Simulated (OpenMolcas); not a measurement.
# Ir⁶⁺ among point charges: CASSCF and CASPT2 levels and susceptibility, part 2 of 2

Aim: the splitting of the states of Ir⁶⁺ in the field of 4 point charges, its lowest levels with spin-orbit coupling and its magnetic susceptibility.

OpenMolcas 26.06; ANO-RCC-VDZP, DKH2, active space 3 electrons in 5 orbitals (5d), orbitals: per spin and parity. Surroundings: 4 point charges of -1 e arranged as a tetrahedron (Td), 2.16 Å from the ion. Earlier steps stand in the parts before.

### Step 5. RASSI: spin-orbit coupling between the states

a.inp

```
&RASSI
NrOfJobIphs=2 10 40
1 2 3 4 5 6 7 8 9 10
1 2 3 4 5 6 7 8 9 10 11 12 13 14 15 16 17 18 19 20 21 22 23 24 25 26 27
28 29 30 31 32 33 34 35 36 37 38 39 40
IphNames
JOB001
JOB002
EJob
SpinOrbit
DIPRint=1.0
SOCoupling=1000.0
Subsets=2
Property=9
'ANGMOM' 1 'ANGMOM' 2 'ANGMOM' 3 'MLTPL  1' 1 'MLTPL  1' 2 'MLTPL  1' 3
'AMFI' 1 'AMFI' 2 'AMFI' 3
SOProperty=3
'ANGMOM' 1 'ANGMOM' 2 'ANGMOM' 3
```

Standard output:

```text
SPIN-FREE ENERGIES:
  (Shifted by EMIN (a.u.) =     -17808.3839787622)

 SF State       Relative EMIN(au)   Rel lowest level(eV)    D:o, cm**(-1)      L_eff

     1             0.0000000000        0.0000000000              0.0000         3.0
     2             0.0000000000        0.0000000000              0.0000         3.0
     3             0.0000000000        0.0000000000              0.0000         3.0
     4             0.0038535998        0.1048617926            845.7674         3.0
     5             0.0038535998        0.1048617926            845.7674         3.0
     6             0.0038535998        0.1048617926            845.7674         3.0
     7             0.0085978617        0.2339597354           1887.0125         3.0
     8             0.0691290596        1.8810975405          15172.0749         1.0
     9             0.0691290596        1.8810975405          15172.0749         1.0
    10             0.0691290596        1.8810975405          15172.0749         1.0
    11             0.0742979519        2.0217502663          16306.5156         4.0
    12             0.0742979519        2.0217502663          16306.5156         4.0
    13             0.0747114802        2.0330029447          16397.2746         4.0
    14             0.0747114802        2.0330029447          16397.2746         4.0
    15             0.0747114802        2.0330029447          16397.2746         4.0
    16             0.0756880940        2.0595779613          16611.6165         4.0
    17             0.0756880940        2.0595779613          16611.6165         4.0
    18             0.0756880940        2.0595779613          16611.6165         4.0
    19             0.0768445002        2.0910453768          16865.4184         4.0
    20             0.0958365896        2.6078464552          21033.7002         3.0
    21             0.0958365896        2.6078464552          21033.7002         3.0
    22             0.0958365896        2.6078464552          21033.7002         3.0
    23             0.0969914037        2.6392705476          21287.1526         5.0
    24             0.0969914037        2.6392705476          21287.1526         5.0
    25             0.0969914037        2.6392705476          21287.1526         5.0
    26             0.0978011623        2.6613052037          21464.8741         4.9
    27             0.0978011623        2.6613052037          21464.8741         4.9
    28             0.0979441982        2.6651974091          21496.2668         4.9
    29             0.0979441982        2.6651974091          21496.2668         4.9
    30             0.0979441982        2.6651974091          21496.2668         4.9
    31             0.1011956423        2.7536737091          22209.8763         4.0
    32             0.1011956423        2.7536737091          22209.8763         4.0
    33             0.1011956423        2.7536737091          22209.8763         4.0
    34             0.1075237487        2.9258702569          23598.7351         2.1
    35             0.1075237487        2.9258702569          23598.7351         2.1
    36             0.1082254763        2.9449652377          23752.7465         2.2
    37             0.1082254763        2.9449652377          23752.7465         2.2
    38             0.1082254763        2.9449652377          23752.7465         2.2
    39             0.1634015789        4.4463834761          35862.5013         3.0
    40             0.1634015789        4.4463834761          35862.5013         3.0
Eigenvalues of complex Hamiltonian:
   -----------------------------------
  (Shifted by EMIN (a.u.) =     -17808.3839787622)

 SO State       Relative EMIN(au)   Rel lowest level(eV)    D:o, cm**(-1)     J-value

     1            -0.0722561915        0.0000000000              0.0000         1.2
     2            -0.0722561915        0.0000000001              0.0000         1.1
     3            -0.0722561915        0.0000000000              0.0000         1.2
     4            -0.0722561915        0.0000000001              0.0000         1.1
     5            -0.0376173604        0.9425706130           7602.3447         2.0
     6            -0.0376173604        0.9425706130           7602.3447         2.0
     7            -0.0356430958        0.9962930895           8035.6457         2.0
     8            -0.0356430958        0.9962930895           8035.6457         2.0
     9            -0.0356430958        0.9962930896           8035.6457         2.0
    10            -0.0356430958        0.9962930896           8035.6457         2.0
    11            -0.0078233056        1.7533081445          14141.3839         2.8
    12            -0.0078233056        1.7533081445          14141.3839         2.8
    13            -0.0074355405        1.7638597722          14226.4885         2.8
    14            -0.0074355405        1.7638597721          14226.4885         2.8
    15            -0.0074355405        1.7638597721          14226.4885         2.8
    16            -0.0074355405        1.7638597722          14226.4885         2.8
    17            -0.0069837008        1.7761549559          14325.6558         2.8
    18            -0.0069837008        1.7761549559          14325.6558         2.8
    19             0.0098716903        2.2348135131          18024.9866         3.6
    20             0.0098716903        2.2348135131          18024.9866         3.6
    21             0.0101884361        2.2434326045          18094.5042         3.3
    22             0.0101884361        2.2434326045          18094.5042         3.3
    23             0.0101884361        2.2434326044          18094.5042         3.4
    24             0.0101884361        2.2434326044          18094.5042         3.4
    25             0.0128383665        2.3155408856          18676.0968         3.5
    26             0.0128383665        2.3155408856          18676.0968         3.5
    27             0.0128383665        2.3155408857          18676.0968         3.6
    28             0.0128383665        2.3155408857          18676.0968         3.6
    29             0.0150009051        2.3743865588          19150.7191         1.7
    30             0.0150009051        2.3743865588          19150.7191         1.7
    31             0.0150009051        2.3743865588          19150.7191         1.7
    32             0.0150009051        2.3743865588          19150.7191         1.7
    33             0.0276919553        2.7197276260          21936.0827         0.4
    34             0.0276919553        2.7197276260          21936.0827         0.4
    35             0.0590052069        3.5718046122          28808.5470         2.8
    36             0.0590052069        3.5718046122          28808.5470         2.8
    37             0.0594409594        3.5836620411          28904.1836         2.8
    38             0.0594409594        3.5836620410          28904.1836         2.9
    39             0.0594409594        3.5836620411          28904.1836         2.8
    40             0.0594409594        3.5836620410          28904.1836         3.0
    41             0.0605849490        3.6147915846          29155.2603         2.9
Weights of the five most important spin-orbit-free states for each spin-orbit state.

 SO State  Total energy (au)           Spin-free states, spin, and weights
 -------------------------------------------------------------------------------------------------------
    1        -0.072256       6 1.5  0.1650    2 1.5  0.1586    3 1.5  0.1339    4 1.5  0.1056    1 1.5  0.1048
    2        -0.072256       1 1.5  0.1614    5 1.5  0.1517    3 1.5  0.1288    4 1.5  0.1251    2 1.5  0.1071
    3        -0.072256       6 1.5  0.1670    2 1.5  0.1499    3 1.5  0.1373    1 1.5  0.1101    4 1.5  0.1013
    4        -0.072256       5 1.5  0.1604    1 1.5  0.1534    3 1.5  0.1297    4 1.5  0.1218    2 1.5  0.1141
    5        -0.037617       2 1.5  0.2184    3 1.5  0.2184    1 1.5  0.2184    6 1.5  0.0980    4 1.5  0.0980
    6        -0.037617       2 1.5  0.2184    3 1.5  0.2184    1 1.5  0.2184    6 1.5  0.0980    4 1.5  0.0980
    7        -0.035643       7 1.5  0.1841    5 1.5  0.1650    6 1.5  0.1481    4 1.5  0.1402    3 1.5  0.1254
    8        -0.035643       7 1.5  0.1841    4 1.5  0.1572    5 1.5  0.1512    6 1.5  0.1449    1 1.5  0.1225
    9        -0.035643       7 1.5  0.1841    6 1.5  0.1573    5 1.5  0.1510    4 1.5  0.1450    2 1.5  0.1344
   10        -0.035643       7 1.5  0.1841    4 1.5  0.1620    6 1.5  0.1541    5 1.5  0.1372    2 1.5  0.1324
   11        -0.007823       6 1.5  0.1957    4 1.5  0.1957    5 1.5  0.1957    2 1.5  0.0883    3 1.5  0.0883
   12        -0.007823       6 1.5  0.1957    4 1.5  0.1957    5 1.5  0.1957    2 1.5  0.0883    3 1.5  0.0883
```

Time for these steps: 11 s (1 thread, shared host).

Spin-free states, with their symmetry labels:

| state | degeneracy | E (cm-1) | free-ion L (%) |
| --- | --- | --- | --- |
| 4T1 | 3 | 0 | F (100) |
| 4T2 | 3 | 846 | F (100) |
| 4A2 | 1 | 1887 | F (100) |
| 4T1 | 3 | 15172 | P (100) |
| 2E | 2 | 16307 | G (93) |
| 2T2 | 3 | 16397 | G (99) |
| 2T1 | 3 | 16612 | G (97) |
| 2A1 | 1 | 16865 | G (100) |
| 2T1 | 3 | 21034 | P (64) |
| 2T1 | 3 | 21287 | H (98) |
| 2E | 2 | 21465 | H (94) |
| 2T2 | 3 | 21496 | H (95) |
| 2T1 | 3 | 22210 | H (63) |
| 2E | 2 | 23599 | D (97) |
| 2T2 | 3 | 23753 | D (95) |
| 2T1 | 3 | 35863 | F (100) |
| 2T2 | 3 | 35958 | F (100) |
| 2A2 | 1 | 36146 | F (100) |
| 2T2 | 3 | 56707 | D (100) |
| 2E | 2 | 56851 | D (100) |

With spin-orbit coupling:

```
E (cm-1)  Degeneracy  Label  2S+1               g
     0.0           4     Γ8     4                
    7602           2     Γ7     4  1.84 1.84 1.84
    8036           4     Γ8     4                
   14141           2     Γ7     4  3.67 3.67 3.67
   14226           4     Γ8     4                
   14326           2     Γ6     4  2.67 2.67 2.67
   18025           2     Γ6     4  4.36 4.36 4.36
   18095           4     Γ8     4                
   18676           4     Γ8     4                
   19151           4     Γ8     4                
   21936           2     Γ6     4  2.13 2.13 2.13
   28809           2     Γ7     2  2.85 2.85 2.85
   28904           4     Γ8     2                
   29155           2     Γ6     2  1.90 1.90 1.90
   29963           4     Γ8     2                
   29975           2     Γ6     2  3.62 3.62 3.62
   30352           4     Γ8     2                
   31418           2     Γ7     4  2.59 2.59 2.59
   31438           4     Γ8     4                
   35774           4     Γ8     2                
   37854           2     Γ6     2  1.22 1.22 1.22
   39911           2     Γ6     2  3.98 3.98 3.98
   39941           4     Γ8     2                
   40261           2     Γ7     2  3.98 3.98 3.98
```

Principal g values are given for doublets only; a zero marks a field direction without first-order Zeeman splitting.

Powder χT (cm³ K/mol): 0.11 at 2 K, 0.11 at 5 K, 0.11 at 10 K, 0.11 at 20 K, 0.11 at 50 K, 0.11 at 100 K, 0.12 at 150 K, 0.12 at 200 K, 0.12 at 250 K, 0.12 at 300 K.

A ligand-field fit to the states below 45000 cm-1 gives 10Dq = -1049 cm-1, B = 965 cm-1 and C = 4043 cm-1 (C/B = 4.19), with a deviation of 12 cm-1.

Orbitals of the lowest block (energies include the constant potential of the surroundings):

| shell | space | energy (hartree) | mean occupation | ⟨r²⟩ (bohr²) |
| --- | --- | --- | --- | --- |
| 1s | inactive | -2808.3345 | 2.000 | 0.000388 |
| 2s | inactive | -498.7905 | 2.000 | 0.00633 |
| 2p | inactive | -435.6586 | 6.000 | 0.00529 |
| 3s | inactive | -120.6826 | 2.000 | 0.0413 |
| 3p | inactive | -101.7780 | 6.000 | 0.0421 |
| 3d | inactive | -79.9589 | 10.000 | 0.0352 |
| 4s | inactive | -28.6475 | 2.000 | 0.203 |
| 4p | inactive | -22.3006 | 6.000 | 0.229 |
| 4d | inactive | -14.1473 | 10.000 | 0.264 |
| 4f | inactive | -5.0848 | 14.000 | 0.337 |
| 5s | inactive | -6.1904 | 2.000 | 1.08 |
| 5p | inactive | -4.3538 | 6.000 | 1.35 |
| 5d | RAS2 |  | 3.000 | 2.20 |

### Step 6. CASPT2: IPEA 0.25, imaginary shift 0.1 (closed shells correlated: 4f 5s 5p)

a.inp

```
>>> COPY JOB001 $Project.JobIph
&CASPT2
Multistate=10 1 2 3 4 5 6 7 8 9 10
NoMult
Frozen=23
IPEA=0.25
Imaginary=0.1
MaxIter=60
WThr=0.0 0.3 0.05
PrWF=0.5
NoMix
>>> COPY JOB002 $Project.JobIph
&CASPT2
Multistate=40 1 2 3 4 5 6 7 8 9 10 11 12 13 14 15 16 17 18 19 20 21 22
23 24 25 26 27 28 29 30 31 32 33 34 35 36 37 38 39 40
NoMult
Frozen=23
IPEA=0.25
Imaginary=0.1
MaxIter=60
WThr=0.0 0.3 0.05
PrWF=0.5
NoMix
```

Run with:

```sh
> OMP_NUM_THREADS=1 MOLCAS_MEM=1689 MOLCAS_PROJECT=a pymolcas a.inp > a.log
```

Standard output:

```text
Orbital specifications:
      -----------------------

      Symmetry species                           1
                                                 a
      Frozen orbitals                           23
      Inactive orbitals                         11
      Active orbitals                            5
      Secondary orbitals                        20
      Deleted orbitals                           0
      Number of basis functions                 59
Type of calculation                        SS-CASPT2
      Fock operator                              state-specific
      IPEA shift                                 0.25
      Real shift                                 0.00
      Imaginary shift                            0.10
      The input orbitals will be transformed to quasi-canonical
Reference energy:      -17808.3839787622
      E2 (Non-variational):      -0.1900943576
      Shift correction:          -0.0000568684
      E2 (Variational):          -0.1901512261
      Total energy:          -17808.5741299883
      Residual norm:              0.0000001824
      Reference weight:           0.96947
      Contributions to the CASPT2 correlation energy
      Active & Virtual Only:         -0.0089360123
      One Inactive Excited:          -0.0713220967
      Two Inactive Excited:          -0.1098362486
Reference energy:      -17808.3839787622
      E2 (Non-variational):      -0.1904672548
      Shift correction:          -0.0000573850
      E2 (Variational):          -0.1905246399
      Total energy:          -17808.5745034021
      Residual norm:              0.0000002010
      Reference weight:           0.96932
      Contributions to the CASPT2 correlation energy
      Active & Virtual Only:         -0.0090321063
      One Inactive Excited:          -0.0714943065
      Two Inactive Excited:          -0.1099408420
::    CASPT2 Root  1     Total energy: -17808.57412999
::    CASPT2 Root  2     Total energy: -17808.57450340
::    CASPT2 Root  3     Total energy: -17808.57402484
::    CASPT2 Root  4     Total energy: -17808.56956207
::    CASPT2 Root  5     Total energy: -17808.57005710
::    CASPT2 Root  6     Total energy: -17808.57011796
::    CASPT2 Root  7     Total energy: -17808.56455575
::    CASPT2 Root  8     Total energy: -17808.51256258
::    CASPT2 Root  9     Total energy: -17808.51276052
::    CASPT2 Root 10     Total energy: -17808.51275630
Orbital specifications:
      -----------------------

      Symmetry species                           1
                                                 a
      Frozen orbitals                           23
      Inactive orbitals                         11
      Active orbitals                            5
      Secondary orbitals                        20
      Deleted orbitals                           0
      Number of basis functions                 59
Type of calculation                        SS-CASPT2
      Fock operator                              state-specific
      IPEA shift                                 0.25
      Real shift                                 0.00
      Imaginary shift                            0.10
      The input orbitals will be transformed to quasi-canonical
Reference energy:      -17808.3096808103
      E2 (Non-variational):      -0.1956306293
      Shift correction:          -0.0000677416
      E2 (Variational):          -0.1956983709
      Total energy:          -17808.5053791812
      Residual norm:              0.0000001507
      Reference weight:           0.96765
      Contributions to the CASPT2 correlation energy
      Active & Virtual Only:         -0.0111836074
      One Inactive Excited:          -0.0728693472
      Two Inactive Excited:          -0.1115776747
Reference energy:      -17808.3096808103
      E2 (Non-variational):      -0.1955719420
      Shift correction:          -0.0000661745
      E2 (Variational):          -0.1956381165
      Total energy:          -17808.5053189268
      Residual norm:              0.0000001514
      Reference weight:           0.96773
      Contributions to the CASPT2 correlation energy
      Active & Virtual Only:         -0.0111536128
      One Inactive Excited:          -0.0728411101
      Two Inactive Excited:          -0.1115772190
::    CASPT2 Root  1     Total energy: -17808.50537918
::    CASPT2 Root  2     Total energy: -17808.50531893
::    CASPT2 Root  3     Total energy: -17808.50547730
::    CASPT2 Root  4     Total energy: -17808.50547061
::    CASPT2 Root  5     Total energy: -17808.50548624
::    CASPT2 Root  6     Total energy: -17808.50438794
::    CASPT2 Root  7     Total energy: -17808.50443880
::    CASPT2 Root  8     Total energy: -17808.50438113
::    CASPT2 Root  9     Total energy: -17808.50364745
::    CASPT2 Root 10     Total energy: -17808.48735312
::    CASPT2 Root 11     Total energy: -17808.48718064
::    CASPT2 Root 12     Total energy: -17808.48735323
::    CASPT2 Root 13     Total energy: -17808.48107276
::    CASPT2 Root 14     Total energy: -17808.48109254
::    CASPT2 Root 15     Total energy: -17808.48113326
::    CASPT2 Root 16     Total energy: -17808.48032453
::    CASPT2 Root 17     Total energy: -17808.48040234
::    CASPT2 Root 18     Total energy: -17808.48050302
::    CASPT2 Root 19     Total energy: -17808.48048474
::    CASPT2 Root 20     Total energy: -17808.48047964
::    CASPT2 Root 21     Total energy: -17808.47873075
::    CASPT2 Root 22     Total energy: -17808.47867408
::    CASPT2 Root 23     Total energy: -17808.47867139
::    CASPT2 Root 24     Total energy: -17808.47866334
::    CASPT2 Root 25     Total energy: -17808.47881312
::    CASPT2 Root 26     Total energy: -17808.47770568
::    CASPT2 Root 27     Total energy: -17808.47772019
::    CASPT2 Root 28     Total energy: -17808.47778565
::    CASPT2 Root 29     Total energy: -17808.42445600
::    CASPT2 Root 30     Total energy: -17808.42424705
```

Time for this run: 12 s (1 thread, shared host).

SS-CASPT2: lowest energy less the reference's lowest, -0.1902 hartree; reference weights 0.964 to 0.970.

Spin-free states, with their symmetry labels:

| state | degeneracy | E (cm-1) | free-ion L (%) |
| --- | --- | --- | --- |
| 4T1 | 3 | 0 | F (100) |
| 4T2 | 3 | 945 | F (100) |
| 4A2 | 1 | 2121 | F (100) |
| 4T1 | 3 | 13503 | P (100) |
| 2T2 | 3 | 15087 | G (99) |
| 2E | 2 | 15115 | G (93) |
| 2T1 | 3 | 15323 | G (97) |
| 2A1 | 1 | 15489 | G (100) |
| 2T1 | 3 | 19078 | P (64) |
| 2T1 | 3 | 20437 | H (98) |
| 2T2 | 3 | 20571 | H (95) |
| 2E | 2 | 20599 | H (94) |
| 2E | 2 | 20956 | D (97) |
| 2T1 | 3 | 20966 | H (63) |
| 2T2 | 3 | 21175 | D (95) |
| 2T1 | 3 | 32891 | F (100) |
| 2T2 | 3 | 33047 | F (100) |
| 2A2 | 1 | 33166 | F (100) |
| 2T2 | 3 | 52073 | D (100) |
| 2E | 2 | 52248 | D (100) |

With spin-orbit coupling:

| E (cm-1) | Degeneracy | Label | 2S+1 | g |
| --- | --- | --- | --- | --- |
| 0 | 4 | Γ8 | 4 |  |
| 7890 | 2 | Γ7 | 4 | 1.85 1.85 1.85 |
| 8370 | 4 | Γ8 | 4 |  |
| 14350 | 2 | Γ7 | 4 | 3.65 3.65 3.65 |
| 14440 | 4 | Γ8 | 4 |  |
| 14540 | 2 | Γ6 | 4 | 2.63 2.63 2.63 |
| 17590 | 4 | Γ8 | 4 |  |
| 17830 | 2 | Γ6 | 4 | 4.28 4.28 4.28 |
| 18280 | 4 | Γ8 | 4 |  |
| 18630 | 4 | Γ8 | 4 |  |
| 20640 | 2 | Γ6 | 4 | 2.12 2.12 2.12 |
| 28060 | 2 | Γ7 | 2 | 2.88 2.88 2.88 |
| 28260 | 4 | Γ8 | 2 |  |
| 28420 | 2 | Γ6 | 2 | 2.14 2.14 2.14 |
| 29370 | 2 | Γ6 | 2 | 3.87 3.87 3.87 |
| 29660 | 4 | Γ8 | 2 |  |
| 30000 | 4 | Γ8 | 4 |  |
| 30000 | 2 | Γ7 | 4 | 2.58 2.58 2.58 |
| 30160 | 4 | Γ8 | 2 |  |
| 34200 | 4 | Γ8 | 2 |  |
| 36560 | 2 | Γ6 | 2 | 1.23 1.23 1.23 |
| 39240 | 4 | Γ8 | 2 |  |
| 39450 | 2 | Γ6 | 2 | 3.98 3.98 3.98 |
| 39530 | 4 | Γ8 | 2 |  |

Powder χT (cm³ K/mol): 0.12 at 2 K, 0.12 at 5 K, 0.12 at 10 K, 0.12 at 20 K, 0.12 at 50 K, 0.12 at 100 K, 0.12 at 150 K, 0.12 at 200 K, 0.13 at 250 K, 0.13 at 300 K.

A ligand-field fit to the states below 45000 cm-1 gives 10Dq = -1125 cm-1, B = 876 cm-1 and C = 3751 cm-1 (C/B = 4.28), with a deviation of 455 cm-1.

### Step 7. The methods side by side

A. CASSCF
B. SS-CASPT2, IPEA 0.25, imaginary shift 0.1 (closed shells correlated: 4f 5s 5p)

| method | ground state | first state of that spin (cm-1) | first gap with spin-orbit (cm-1) | χT at 300 K |
| --- | --- | --- | --- | --- |
| A | 4T1 | 4T2 845.8 | 7602.3 | 0.12 |
| B | 4T1 | 4T2 945.3 | 7890.8 | 0.13 |

### Step 8. Outcome

What follows sums up all 2 parts.

| quantity | value |
| --- | --- |
| method | SS-CASPT2, IPEA 0.25, imaginary shift 0.1 (closed shells correlated: 4f 5s 5p) |
| spin-free ground state | 4T1, 3-fold in its orbital part |
| first state of the same spin within the active space | 4T2 at 945 cm⁻¹ |
| lowest level | 4-fold Γ8 |
| next level | 7890.8 cm⁻¹ |
| χT at 300 K | 0.13 cm³ K/mol |
| effective moment at 300 K | 1.02 μB |

Cost by method:

| method | time of its own steps | time with the reference |
| --- | --- | --- |
| A. CASSCF | 11 s | 11 s |
| B. SS-CASPT2, IPEA 0.25, imaginary shift 0.1, +4f 5s 5p | 12 s | 23 s |

Times are of one thread on a shared host.

In words: The spin-free ground state (4T1) comes to 100 % from free-ion F terms and keeps the highest spin of the shell. χT at 300 K is 0.13, against 1.88 cm³ K/mol for the spin alone, so spin-orbit coupling lowers it. A ligand-field fit to the states below 45000 cm-1 gives 10Dq = -1125 cm-1, B = 876 cm-1 and C = 3751 cm-1 (C/B = 4.28), with a deviation of 455 cm-1. CASPT2 does not keep the components of a term degenerate, and the means are used. The field of point charges can differ much from that of real complexes. This is an electrostatic model: the charges have no orbitals.

Time and hardware: of two timed runs behind this, the shorter took 11 s of wall time and the longer 12 s, on one thread (processor not recorded).
